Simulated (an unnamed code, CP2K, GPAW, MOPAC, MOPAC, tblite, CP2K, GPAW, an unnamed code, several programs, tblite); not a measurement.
# SrHfN2 from cheap methods to r2SCAN

Aim: run SrHfN2 through methods of unlike cost and see what each gets.

Program: MOPAC, tblite, CP2K, GPAW, the unnamed code (versions at each run). Level of theory: no spin polarisation, static lattice; gaps from single points on the cell relaxed beforehand with r²SCAN. These are calculated values, not measurements.

4 further runs of the same task are left out: 1 that didn't finish, 3 set aside as unsound or not needed.

## Step 1: Starting point

It takes space group R-3m (No. 166, trigonal). The conventional cell has a = 3.341 Å, b = 3.341 Å, c = 17.711 Å, α = 90.00°, β = 90.00°, γ = 120.00°. Around Sr (site symmetry -3m) lie 6 N at 2.63 Å. Hf (site symmetry -3m) is surrounded by 6 N at 2.26 Å. N (site symmetry 3m) is surrounded by 3 Hf at 2.26 Å and 3 Sr at 2.63 Å.

Structure file:

```cif
data_structure
_symmetry_space_group_name_H-M 'R-3m:H'
_symmetry_Int_Tables_number 166
_cell_length_a 3.3412
_cell_length_b 3.3412
_cell_length_c 17.7113
_cell_angle_alpha 90.000
_cell_angle_beta 90.000
_cell_angle_gamma 120.000
_cell_volume 171.23
loop_
_atom_site_label
_atom_site_type_symbol
_atom_site_symmetry_multiplicity
_atom_site_Wyckoff_symbol
_atom_site_fract_x
_atom_site_fract_y
_atom_site_fract_z
_atom_site_occupancy
Sr1 Sr 3 a 0.00000 0.00000 0.00000 1
Hf1 Hf 3 b 0.66667 0.33333 0.83333 1
N1 N 6 c 0.33333 0.66667 0.89947 1
```

The structure type (database structure) is imposed and need not be the compound's stable one.

## Step 2: GFN2-xTB (tight binding, tblite 0.8.0)

Input file run.py:

```python
import json
from ase import Atoms
from ase.build import make_supercell
from ase.units import Bohr, GPa, Hartree
from tblite.interface import Calculator

atoms = Atoms(['Sr', 'Hf', 'N', 'N'],
              cell=[[1.670599, 0.964521, 5.903752], [-1.670599, 0.964521, 5.903752], [0.0, -1.929042, 5.903752]],
              scaled_positions=[[0.0, 0.0, 0.0], [0.5, 0.5, 0.5], [0.232803, 0.232803, 0.232803], [0.767197, 0.767197, 0.767197]],
              pbc=True)
cluster = make_supercell(atoms, [[3, -3, 0], [0, 3, -3], [1, 1, 1]])
calc = Calculator('GFN2-xTB', cluster.numbers, cluster.positions / Bohr, lattice=cluster.cell[:] / Bohr, periodic=cluster.pbc)
calc.set('temperature', 0.02 / Hartree)
calc.set('max-iter', 150)
res = calc.singlepoint()
levels = res.get('orbital-energies') * Hartree
nv = round(res.get('orbital-occupations').sum() / 2)
cells = len(cluster) // len(atoms)
out = {'energy_per_cell': res.get('energy') * Hartree / cells, 'homo': levels[nv - 1], 'lumo': levels[nv],
       'stress': (-res.get('virial') * Hartree / cluster.get_volume() / GPa).tolist(), 'charges': res.get('charges')[:len(atoms)].tolist(), 'electrons': 2 * nv / cells}
json.dump(out, open('results.json', 'w'))
for key, value in out.items():
    print(key, value)
```

The run is started by

```console
> python run.py
```

What it wrote, cut to the lines that bear on the results:

```text
------------------------------------------------------------
  cycle        total energy    energy error   density error
------------------------------------------------------------
      1     -171.8880171108  -1.7259671E+02   2.0568563E+00
      2     -155.2551628118   1.6632854E+01   1.4357315E+00
      3     -156.6064609708  -1.3512982E+00   2.2134821E+00
      4     -202.1713824194  -4.5564921E+01   4.3438907E-01
      5     -193.5610714644   8.6103110E+00   1.5557247E+00
      6     -198.0538421292  -4.4927707E+00   1.3889803E+00
      7     -201.3783131369  -3.3244710E+00   1.2730983E+00
      8     -213.9922731457  -1.2613960E+01   3.7534553E-01
      9     -212.9860648869   1.0062083E+00   4.6640029E-01
     10     -213.3606062483  -3.7454136E-01   3.8214516E-01
     11     -213.4566401105  -9.6033862E-02   3.6473452E-01
     12     -213.8481462817  -3.9150617E-01   2.6920764E-01
     13     -214.0073055374  -1.5915926E-01   2.0341460E-01
     14     -213.9885135709   1.8791966E-02   9.6720219E-02
     15     -214.4077853128  -4.1927174E-01   8.7188766E-02
     16     -214.5188285126  -1.1104320E-01   2.4672021E-02
     17     -214.5240350991  -5.2065865E-03   1.8756083E-02
     18     -214.5203877885   3.6473106E-03   2.0321311E-02
     19     -214.5204793759  -9.1587381E-05   2.2462925E-02
     20     -214.5260075595  -5.5281836E-03   1.6502706E-02
     21     -214.5280205193  -2.0129598E-03   1.3341586E-02
     22     -214.5271990636   8.2145573E-04   1.4703376E-02
     23     -214.5277745192  -5.7545558E-04   1.3075763E-02
     24     -214.5290891341  -1.3146150E-03   9.5622368E-03
     25     -214.5294239227  -3.3478855E-04   5.8687604E-03
     26     -214.5294578689  -3.3946252E-05   5.7403990E-03
     27     -214.5289607682   4.9710074E-04   4.8267460E-03
[... 41 lines of this table left out ...]
     69     -214.5297802016  -5.2933274E-08   1.7871462E-04
     70     -214.5297802249  -2.3222299E-08   1.7614898E-04
     71     -214.5297801572   6.7647989E-08   1.7588348E-04
     72     -214.5297806666  -5.0940119E-07   6.0052936E-05
     73     -214.5297806806  -1.3962620E-08   5.7719290E-05
     74     -214.5297806836  -2.9730245E-09   5.8155322E-05
     75     -214.5297806421   4.1452722E-08   5.7066640E-05
     76     -214.5297806499  -7.7603772E-09   4.6367370E-05
     77     -214.5297806670  -1.7146220E-08   4.1103284E-05
     78     -214.5297806756  -8.5422585E-09   2.7148506E-05
     79     -214.5297806854  -9.8947339E-09   2.3798093E-05
     80     -214.5297806860  -5.1360871E-10   2.3692719E-05
     81     -214.5297806952  -9.2224184E-09   1.6942039E-05
------------------------------------------------------------

energy_per_cell -216.20935837849763
homo -9.62929025524853
lumo -9.327053281831452
stress [[-12.428598748275238, -0.00021881956222969643, -5.293009178766608e-07], [-0.0002188195622296509, -12.428877018051407, 7.120718865854785e-06], [-5.293009179349476e-07, 7.1207188656712884e-06, -39.894109132607355]]
charges [0.12843542436908617, 1.0574278196087217, -0.5929310003734936, -0.5929238711482323]
electrons 16.0
```

Gap 0.30 eV; pressure -21.6 GPa. The 108 atoms of the cluster fold only a few k-points onto the zone centre, so gap and energy may not be converged in the cluster's size.

## Step 3: PBE/DZVP (small basis, CP2K 2026.2)

A small atomic basis brings errors of its own in gap and pressure, and the grid adds noise to the pressure.

Input file run.inp:

```
&GLOBAL
 PROJECT run
 RUN_TYPE ENERGY_FORCE
 PRINT_LEVEL LOW
&END GLOBAL
&FORCE_EVAL
 METHOD QS
 STRESS_TENSOR ANALYTICAL
 &DFT
  BASIS_SET_FILE_NAME BASIS_MOLOPT
  POTENTIAL_FILE_NAME GTH_POTENTIALS
  &QS
   EXTRAPOLATION USE_GUESS
  &END QS
  &MGRID
   CUTOFF 500
   REL_CUTOFF 50
  &END MGRID
  &XC
   &XC_FUNCTIONAL PBE
   &END XC_FUNCTIONAL
  &END XC
  &KPOINTS
   SCHEME MONKHORST-PACK 5 5 5
   SYMMETRY F
   FULL_GRID F
  &END KPOINTS
  &SCF
   ADDED_MOS 10
   EPS_SCF 1e-6
   MAX_SCF 80
   &DIAGONALIZATION
   &END DIAGONALIZATION
   &MIXING
    METHOD BROYDEN_MIXING
    ALPHA 0.3
   &END MIXING
   &SMEAR
    METHOD FERMI_DIRAC
    ELECTRONIC_TEMPERATURE [K] 232
   &END SMEAR
   &PRINT
    &ITERATION_INFO
    &END ITERATION_INFO
   &END PRINT
  &END SCF
  &PRINT
   &BAND_STRUCTURE
    FILE_NAME bands.bs
    ADDED_MOS 6
    &KPOINT_SET
     UNITS B_VECTOR
     SPECIAL_POINT 0.00000000 0.00000000 0.00000000
     NPOINTS 0
    &END KPOINT_SET
    &KPOINT_SET
     UNITS B_VECTOR
     SPECIAL_POINT 0.50000000 0.50000000 0.50000000
     NPOINTS 0
    &END KPOINT_SET
    &KPOINT_SET
     UNITS B_VECTOR
     SPECIAL_POINT 0.81553924 0.18446076 0.50000000
     NPOINTS 0
    &END KPOINT_SET
    &KPOINT_SET
     UNITS B_VECTOR
     SPECIAL_POINT 0.50000000 -0.18446076 0.18446076
     NPOINTS 0
    &END KPOINT_SET
    &KPOINT_SET
     UNITS B_VECTOR
     SPECIAL_POINT 0.50000000 0.00000000 0.00000000
     NPOINTS 0
    &END KPOINT_SET
    &KPOINT_SET
     UNITS B_VECTOR
     SPECIAL_POINT 0.34223038 -0.34223038 0.00000000
     NPOINTS 0
    &END KPOINT_SET
    &KPOINT_SET
     UNITS B_VECTOR
     SPECIAL_POINT 0.65776962 0.00000000 0.34223038
     NPOINTS 0
    &END KPOINT_SET
    &KPOINT_SET
     UNITS B_VECTOR
     SPECIAL_POINT 0.50000000 0.00000000 0.50000000
     NPOINTS 0
    &END KPOINT_SET
    &KPOINT_SET
     UNITS B_VECTOR
     SPECIAL_POINT 0.00000000 0.50000000 0.50000000
     NPOINTS 0
    &END KPOINT_SET
    &KPOINT_SET
     UNITS B_VECTOR
     SPECIAL_POINT 0.25000000 0.00000000 0.00000000
     NPOINTS 0
    &END KPOINT_SET
    &KPOINT_SET
     UNITS B_VECTOR
     SPECIAL_POINT 0.00000000 0.25000000 0.00000000
     NPOINTS 0
    &END KPOINT_SET
    &KPOINT_SET
     UNITS B_VECTOR
     SPECIAL_POINT 0.00000000 0.00000000 0.25000000
     NPOINTS 0
    &END KPOINT_SET
    &KPOINT_SET
     UNITS B_VECTOR
     SPECIAL_POINT 0.25000000 0.25000000 0.00000000
     NPOINTS 0
    &END KPOINT_SET
    &KPOINT_SET
     UNITS B_VECTOR
     SPECIAL_POINT 0.25000000 0.00000000 0.25000000
     NPOINTS 0
    &END KPOINT_SET
    &KPOINT_SET
     UNITS B_VECTOR
     SPECIAL_POINT 0.00000000 0.25000000 0.25000000
     NPOINTS 0
    &END KPOINT_SET
    &KPOINT_SET
     UNITS B_VECTOR
     SPECIAL_POINT 0.25000000 0.25000000 0.25000000
     NPOINTS 0
    &END KPOINT_SET
   &END BAND_STRUCTURE
  &END PRINT
 &END DFT
 &SUBSYS
  &CELL
   A 6.21091745 0.00000000 0.00000000
   B 5.31220884 3.21806353 0.00000000
   C 5.31220884 1.48354058 2.85570310
  &END CELL
  &COORD
   SCALED
   Sr 0.00000000 0.00000000 0.00000000
   Hf 0.50000000 0.50000000 0.50000000
   N 0.23280273 0.23280273 0.23280273
   N 0.76719727 0.76719727 0.76719727
  &END COORD
  &KIND Sr
   BASIS_SET DZVP-MOLOPT-SR-GTH
   POTENTIAL GTH-PBE
  &END KIND
  &KIND Hf
   BASIS_SET DZVP-MOLOPT-SR-GTH
   POTENTIAL GTH-PBE
  &END KIND
  &KIND N
   BASIS_SET DZVP-MOLOPT-SR-GTH
   POTENTIAL GTH-PBE
  &END KIND
 &END SUBSYS
 &PRINT
  &STRESS_TENSOR
  &END STRESS_TENSOR
  &FORCES
  &END FORCES
 &END PRINT
&END FORCE_EVAL
```

The run is started by

```console
> cp2k.psmp -i run.inp
```

What it wrote, cut to the lines that bear on the results:

```text
[...]
 CP2K| version string:                                       CP2K version 2026.2
[...]
                             - Atoms:                                          4
[...]
                             - Spherical basis functions:                     66
[...]
 Number of electrons:                                                         32
[...]
     1 NoMix/Diag. 0.30E+00     2.12078715      -100.6929484825 -1.01E+02
[...]
    14 Broy./Diag. 0.30E+00     0.00000081      -100.0792787546 -2.75E-06
  *** SCF run converged in    14 steps ***
[...]
  Overlap energy of the core charge distribution:               0.00000000092596
  Self energy of the core charge distribution:               -181.00964670756980
  Core Hamiltonian energy:                                     42.94628179641231
  Hartree energy:                                              53.65527106377895
  Exchange-correlation energy:                                -15.67118490775331
  Electronic entropic energy:                                  -0.00000000035306
  Fermi energy:                                                 0.36418508328691
  Total energy:                                              -100.07927875455896
  Total energy (extrapolated to T->0):                       -100.07927875438243
[...]
 ENERGY| Total FORCE_EVAL ( QS ) energy [hartree]           -100.079278883506220
 FORCES| Atomic forces [hartree/bohr]
 FORCES|   Atom     x               y               z               |f|
 FORCES|      1  1.46918207E-08  9.08970270E-09  4.65902918E-09   1.78935419E-08
 FORCES|      2 -5.43212579E-08  3.94086761E-09 -7.77993703E-08   9.49687924E-08
 FORCES|      3 -3.33342416E-03 -9.30955889E-04 -5.65600795E-04   3.50689318E-03
 FORCES|      4  3.33346381E-03  9.30942853E-04  5.65673928E-04   3.50693920E-03
 FORCES| Sum     1.75405454E-11 -6.07905046E-12 -7.07496518E-12
 FORCES| Total atomic force                                       1.98665729E-11
[...]
```

Hardware: 2 threads of Arm Neoverse V1, shared host.

Gap 0.38 eV; pressure 0.9 GPa.

Further single points at scaled volumes (the reference cell, shape and fractional coordinates held; logs not shown):

```tsv
volume (Å³/atom)	energy (meV/atom, from the lowest)
12.56	145.5
13.41	35.3
14.27	0.0
15.13	19.5
15.98	79.0
```

A third-order Birch-Murnaghan fit gives V₀ = 14.35 Å³ an atom and B₀ = 165 GPa, with shape and fractional coordinates held.

## Step 4: PBE/single-zeta (small basis, GPAW 26.7.0)

Input file run.py:

```python
import json
from ase import Atoms
from gpaw import GPAW, PW, FermiDirac

atoms = Atoms(['Sr', 'Hf', 'N', 'N'],
              cell=[[1.670599, 0.964521, 5.903752], [-1.670599, 0.964521, 5.903752], [0.0, -1.929042, 5.903752]],
              scaled_positions=[[0.0, 0.0, 0.0], [0.5, 0.5, 0.5], [0.232803, 0.232803, 0.232803], [0.767197, 0.767197, 0.767197]],
              pbc=True)
calc = GPAW(mode='lcao', basis='sz(dzp)', h=0.2, xc='PBE', kpts={'size': (6, 6, 6), 'gamma': True},
            occupations=FermiDirac(0.02), maxiter=100, legacy_gpaw=True, txt='gpaw.txt')
atoms.calc = calc
res = {'energy': atoms.get_potential_energy(force_consistent=True)}
res['electrons'] = calc.get_number_of_electrons()
res['k'] = calc.get_ibz_k_points().tolist()
res['levels'] = [calc.get_eigenvalues(kpt=i).tolist() for i in range(len(res['k']))]
points = [[0.0, 0.0, 0.0], [0.5, 0.5, 0.5], [0.815539, 0.184461, 0.5], [0.5, -0.184461, 0.184461], [0.5, 0.0, 0.0], [0.34223, -0.34223, 0.0], [0.65777, 0.0, 0.34223], [0.5, 0.0, 0.5], [0.0, 0.5, 0.5]]
bands = calc.fixed_density(kpts=points, symmetry='off', txt='bands.txt')
res['points'] = [bands.get_eigenvalues(kpt=i).tolist() for i in range(len(points))]
json.dump(res, open('results.json', 'w'))
print('free energy (eV):', round(res['energy'], 5))
```

The run is started by

```console
> python run.py
```

What it wrote, cut to the lines that bear on the results:

```text
[...]
    cutoffs:
[...]
  Total Charge: 0.000000
[...]
Number of atoms: 4
[...]
Number of bands in calculation: 24
Number of valence electrons: 32
[...]
iter:   1   -26.505120        c
[...]
iter:   9   -23.853210c       c -4.68c
Converged after 9 iterations.
Dipole moment: (0.000000, 0.000000, -1.858970) |e|*Ang
Energy contributions relative to reference atoms: (reference = -499346.328292)
Kinetic:        +22.857532
Potential:      -18.762180
External:        +0.000000
XC:             -31.044589
Entropy (-ST):   -0.000117
Local:           +3.096085
SIC:             +0.000000
--------------------------
Free energy:    -23.853269
Extrapolated:   -23.853210
[...]
 Kpt  Band  Eigenvalues  Occupancy
  0    14      9.23728    1.93083
  0    15      9.23728    1.93083
  0    16     11.56903    0.00000
  0    17     12.08149    0.00000
  1    14      8.58771    2.00000
  1    15      8.71454    2.00000
  1    16     11.69739    0.00000
  1    17     12.73074    0.00000
Fermi level: 9.30386
Gap: 0.141 eV
Transition (v -> c):
  (s=0, k=0, n=15, [0.00, 0.00, 0.00]) -> (s=0, k=64, n=16, [0.50, 0.50, 0.00])
Direct/indirect transitions are different
Direct gap: 0.793 eV
Transition at: (s=0, k=64, n=15, [0.50, 0.50, 0.00])
free energy (eV): -23.85327
```

Wall time 3.5 min (1 thread of Arm Neoverse V1, shared host); peak memory 0.21 GiB.

Gap 0.14 eV.

## Step 5: PBE/SZV (small basis, CP2K 2026.2)

Input file run.inp:

```
&GLOBAL
 PROJECT run
 RUN_TYPE ENERGY_FORCE
 PRINT_LEVEL LOW
&END GLOBAL
&FORCE_EVAL
 METHOD QS
 STRESS_TENSOR ANALYTICAL
 &DFT
  BASIS_SET_FILE_NAME BASIS_MOLOPT
  POTENTIAL_FILE_NAME GTH_POTENTIALS
  &QS
   EXTRAPOLATION USE_GUESS
  &END QS
  &MGRID
   CUTOFF 500
   REL_CUTOFF 50
  &END MGRID
  &XC
   &XC_FUNCTIONAL PBE
   &END XC_FUNCTIONAL
  &END XC
  &KPOINTS
   SCHEME MONKHORST-PACK 5 5 5
   SYMMETRY F
   FULL_GRID F
  &END KPOINTS
  &SCF
   ADDED_MOS 10
   EPS_SCF 1e-6
   MAX_SCF 80
   &DIAGONALIZATION
   &END DIAGONALIZATION
   &MIXING
    METHOD BROYDEN_MIXING
    ALPHA 0.3
   &END MIXING
   &SMEAR
    METHOD FERMI_DIRAC
    ELECTRONIC_TEMPERATURE [K] 232
   &END SMEAR
   &PRINT
    &ITERATION_INFO
    &END ITERATION_INFO
   &END PRINT
  &END SCF
  &PRINT
   &BAND_STRUCTURE
    FILE_NAME bands.bs
    ADDED_MOS 6
    &KPOINT_SET
     UNITS B_VECTOR
     SPECIAL_POINT 0.00000000 0.00000000 0.00000000
     NPOINTS 0
    &END KPOINT_SET
    &KPOINT_SET
     UNITS B_VECTOR
     SPECIAL_POINT 0.50000000 0.50000000 0.50000000
     NPOINTS 0
    &END KPOINT_SET
    &KPOINT_SET
     UNITS B_VECTOR
     SPECIAL_POINT 0.81553924 0.18446076 0.50000000
     NPOINTS 0
    &END KPOINT_SET
    &KPOINT_SET
     UNITS B_VECTOR
     SPECIAL_POINT 0.50000000 -0.18446076 0.18446076
     NPOINTS 0
    &END KPOINT_SET
    &KPOINT_SET
     UNITS B_VECTOR
     SPECIAL_POINT 0.50000000 0.00000000 0.00000000
     NPOINTS 0
    &END KPOINT_SET
    &KPOINT_SET
     UNITS B_VECTOR
     SPECIAL_POINT 0.34223038 -0.34223038 0.00000000
     NPOINTS 0
    &END KPOINT_SET
    &KPOINT_SET
     UNITS B_VECTOR
     SPECIAL_POINT 0.65776962 0.00000000 0.34223038
     NPOINTS 0
    &END KPOINT_SET
    &KPOINT_SET
     UNITS B_VECTOR
     SPECIAL_POINT 0.50000000 0.00000000 0.50000000
     NPOINTS 0
    &END KPOINT_SET
    &KPOINT_SET
     UNITS B_VECTOR
     SPECIAL_POINT 0.00000000 0.50000000 0.50000000
     NPOINTS 0
    &END KPOINT_SET
    &KPOINT_SET
     UNITS B_VECTOR
     SPECIAL_POINT 0.25000000 0.00000000 0.00000000
     NPOINTS 0
    &END KPOINT_SET
    &KPOINT_SET
     UNITS B_VECTOR
     SPECIAL_POINT 0.00000000 0.25000000 0.00000000
     NPOINTS 0
    &END KPOINT_SET
    &KPOINT_SET
     UNITS B_VECTOR
     SPECIAL_POINT 0.00000000 0.00000000 0.25000000
     NPOINTS 0
    &END KPOINT_SET
    &KPOINT_SET
     UNITS B_VECTOR
     SPECIAL_POINT 0.25000000 0.25000000 0.00000000
     NPOINTS 0
    &END KPOINT_SET
    &KPOINT_SET
     UNITS B_VECTOR
     SPECIAL_POINT 0.25000000 0.00000000 0.25000000
     NPOINTS 0
    &END KPOINT_SET
    &KPOINT_SET
     UNITS B_VECTOR
     SPECIAL_POINT 0.00000000 0.25000000 0.25000000
     NPOINTS 0
    &END KPOINT_SET
    &KPOINT_SET
     UNITS B_VECTOR
     SPECIAL_POINT 0.25000000 0.25000000 0.25000000
     NPOINTS 0
    &END KPOINT_SET
   &END BAND_STRUCTURE
  &END PRINT
 &END DFT
 &SUBSYS
  &CELL
   A 6.21091745 0.00000000 0.00000000
   B 5.31220884 3.21806353 0.00000000
   C 5.31220884 1.48354058 2.85570310
  &END CELL
  &COORD
   SCALED
   Sr 0.00000000 0.00000000 0.00000000
   Hf 0.50000000 0.50000000 0.50000000
   N 0.23280273 0.23280273 0.23280273
   N 0.76719727 0.76719727 0.76719727
  &END COORD
  &KIND Sr
   BASIS_SET SZV-MOLOPT-SR-GTH
   POTENTIAL GTH-PBE
  &END KIND
  &KIND Hf
   BASIS_SET SZV-MOLOPT-SR-GTH
   POTENTIAL GTH-PBE
  &END KIND
  &KIND N
   BASIS_SET SZV-MOLOPT-SR-GTH
   POTENTIAL GTH-PBE
  &END KIND
 &END SUBSYS
 &PRINT
  &STRESS_TENSOR
  &END STRESS_TENSOR
  &FORCES
  &END FORCES
 &END PRINT
&END FORCE_EVAL
```

The run is started by

```console
> cp2k.psmp -i run.inp
```

What it wrote, cut to the lines that bear on the results:

```text
[...]
 CP2K| version string:                                       CP2K version 2026.2
[...]
                             - Atoms:                                          4
[...]
                             - Spherical basis functions:                     23
[...]
 Number of electrons:                                                         32
[...]
     1 NoMix/Diag. 0.30E+00     1.65713385      -100.4555033924 -1.00E+02
[...]
    14 Broy./Diag. 0.30E+00     0.00000015       -99.6097893022 -1.20E-06
  *** SCF run converged in    14 steps ***
[...]
  Overlap energy of the core charge distribution:               0.00000000092596
  Self energy of the core charge distribution:               -181.00964670756980
  Core Hamiltonian energy:                                     45.84497495260466
  Hartree energy:                                              51.63679630575539
  Exchange-correlation energy:                                -16.08191385390768
  Electronic entropic energy:                                  -0.00000000002099
  Fermi energy:                                                 0.52995692207215
  Total energy:                                               -99.60978930221249
  Total energy (extrapolated to T->0):                        -99.60978930220199
[...]
 ENERGY| Total FORCE_EVAL ( QS ) energy [hartree]            -99.609790035212569
 FORCES| Atomic forces [hartree/bohr]
 FORCES|   Atom     x               y               z               |f|
 FORCES|      1  7.47822801E-08  1.04390571E-08  4.65062511E-08   8.86802950E-08
 FORCES|      2 -4.53205375E-08  1.04149974E-07 -1.33213351E-07   1.75062747E-07
 FORCES|      3 -2.03696884E-02 -5.68915782E-03 -3.45473241E-03   2.14295566E-02
 FORCES|      4  2.03696590E-02  5.68904324E-03  3.45481909E-03   2.14295123E-02
 FORCES| Sum     8.84338089E-11  5.42454276E-12 -1.90466224E-11
 FORCES| Total atomic force                                       9.06241582E-11
[...]
```

Hardware: 2 threads of Arm Neoverse V1, shared host.

Gap 0.52 eV; pressure 10.7 GPa.

Further single points at scaled volumes (the reference cell, shape and fractional coordinates held; logs not shown):

```tsv
volume (Å³/atom)	energy (meV/atom, from the lowest)
12.56	297.9
13.41	121.0
14.27	29.4
15.13	0.0
15.98	15.5
```

A third-order Birch-Murnaghan fit gives V₀ = 15.22 Å³ an atom and B₀ = 144 GPa, with shape and fractional coordinates held.

(Part 1 of 2 ends here.)
